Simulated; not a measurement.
# InH₃+ (doublet): inputs that go wrong at angle H3–In1–H4 = 174.7°

2 inputs are run for InH₃+ (doublet) as typed; the log has to tell whether the result can be used and what must change.

The runs use an electronic-structure code, Gaussian basis; the settings change from run to run.

32 further runs of the same task are left out: 16 for a known fault of the program, 2 for a mislabelled method, 11 that didn't finish, 3 set aside as unsound or not needed.

### 1 The system

The geometry derives from a PBE0/def2-TZVP stationary point (not a proven minimum). One angle is set to the value named; bond lengths are kept. No spin-orbit coupling is included. Elements past krypton take def2 core potentials.

4 atoms, charge 1, spin multiplicity 2.

Atoms are counted from 1 here; the program's logs count them from 0.

Bond lengths: In1–H3 1.669 Å, In1–H4 1.668 Å. Angles: H3–In1–H4 174.7°.

### 2 Attempt 1

Input file in.yaml:

```yaml
crystal:
  periodic: [false, false, false]
  atoms:
    - {symbol: In, position_ang: [0.000000, -0.018790, 0.000553]}
    - {symbol: H, position_ang: [0.000000, 2.333049, -0.068435]}
    - {symbol: H, position_ang: [0.000000, -0.144290, -1.663229]}
    - {symbol: H, position_ang: [0.000000, -0.048336, 1.668675]}
basis:
  gaussian: {orbitals: def2-SVP}
total_charge: 1
magnetization: {spin_polarized: false, initial_magnetization: 1}
hamiltonian: {pseudopotentials: {relativity: scalar}}
correlation: {method: mp4, electrons: outside_noble_gas}
output: {forces: true}
```

On the command line:

```
> dft run in.yaml --threads 1 --pin off --events-out ev --progress --plain --max-ram 2393MiB
```

What it wrote:

```text
Error: YAML parse error: error: line 13 column 23: unknown variant `mp4`, expected one of mp2, rpa, ccsd, ccsd_t, bccd, bccd_t, ccsdt, ccsdt_q, ccsdt_q_b, ccsdtq, fci, sc_nevpt2, fic_nevpt4_sd, fic_mrcisd_q, fic_mrcisd_q_relaxed
  --> <input>:13:23
   |
11 | magnetization: {spin_polarized: false, initial_magnetization: 1}
12 | hamiltonian: {pseudopotentials: {relativity: scalar}}
13 | correlation: {method: mp4, electrons: outside_noble_gas}
   |                       ^ unknown variant `mp4`, expected one of mp2, rpa, ccsd, ccsd_t, bccd, bccd_t, ccsdt, ccsdt_q, ccsdt_q_b, ccsdtq, fci, sc_nevpt2, fic_nevpt4_sd, fic_mrcisd_q, fic_mrcisd_q_relaxed
14 | output: {forces: true}
   |
```

Wall time 0.03 s (1 thread of Arm Neoverse V2, shared host).

**Diagnosis.** The run was refused. The method's name isn't one that the program knows. To mend it, name one from the list in the message.

### 3 Attempt 2

Input file in.yaml:

```yaml
crystal:
  periodic: [false, false, false]
  atoms:
    - {symbol: In, position_ang: [0.000000, -0.018790, 0.000553]}
    - {symbol: H, position_ang: [0.000000, 2.333049, -0.068435]}
    - {symbol: H, position_ang: [0.000000, -0.144290, -1.663229]}
    - {symbol: H, position_ang: [0.000000, -0.048336, 1.668675]}
basis:
  gaussian: {orbitals: def2-SVP}
total_charge: 1
magnetization: {spin_polarized: false, initial_magnetization: 1}
correlation: {method: sc_nevpt2, electrons: outside_noble_gas, active_space: {window: {electrons: 3, orbitals: 3}, states: [{multiplicity: 2, irrep: Sigma, weights: [1]}]}}
accuracy: high
```

Launched as before.

What it wrote:

```text
Functional definition: HF
  name "HF"
  cite "Fock, Z. Phys. 61, 126 (1930) doi:10.1007/BF01340294"
  parent pbe
  exchange = exact_x
  correlation = 0
the irreps are read with x along [0.000, 1.000, 0.000], y along [0.000, 0.000, 1.000] and z along [1.000, 0.000, 0.000] of the geometry given
965 factors; integrals over basis functions are off by at most 3.1e-9 eV
mean field evaluation 1: about -5185.2651 eV, gradient 8.2e0 eV
mean field evaluation 2: about -5185.2715 eV, gradient 8.2e0 eV
mean field evaluation 4: about -5186.1742 eV, gradient 4.3e-1 eV
mean field evaluation 8: about -5186.1749 eV, gradient 2.1e-4 eV
mean field -5186.17489987 eV, -190.5884122545 hartree, gradient 1.6e-8 eV, S^2 0.750000; 0 other end points of the search recorded, 0 dependent functions left out
reference -5186.17489987 eV, -190.5884122545 hartree; 12, 11 occupied and 29, 30 virtual orbitals, 965 factors
Error: the irrep Sigma is not accepted for these orbitals, which take A', A'', or 1 to 2
```

Wall time 0.54 s (1 thread of Arm Neoverse V2, shared host).

What is wrong: The run stopped with an error. The symmetry label isn't in the molecule's group. Cure: name an irrep that the log lists.

### 4 How the runs ended

```tsv
attempt	level	ended	cause	time
1	'mp4'/def2-SVP	refused	the method's name isn't one that the program knows	0.03 s
2	NEVPT2(3,3)/def2-SVP	stopped by an error	the symmetry label isn't in the molecule's group	0.54 s
```

1 refused, 1 stopped by an error.
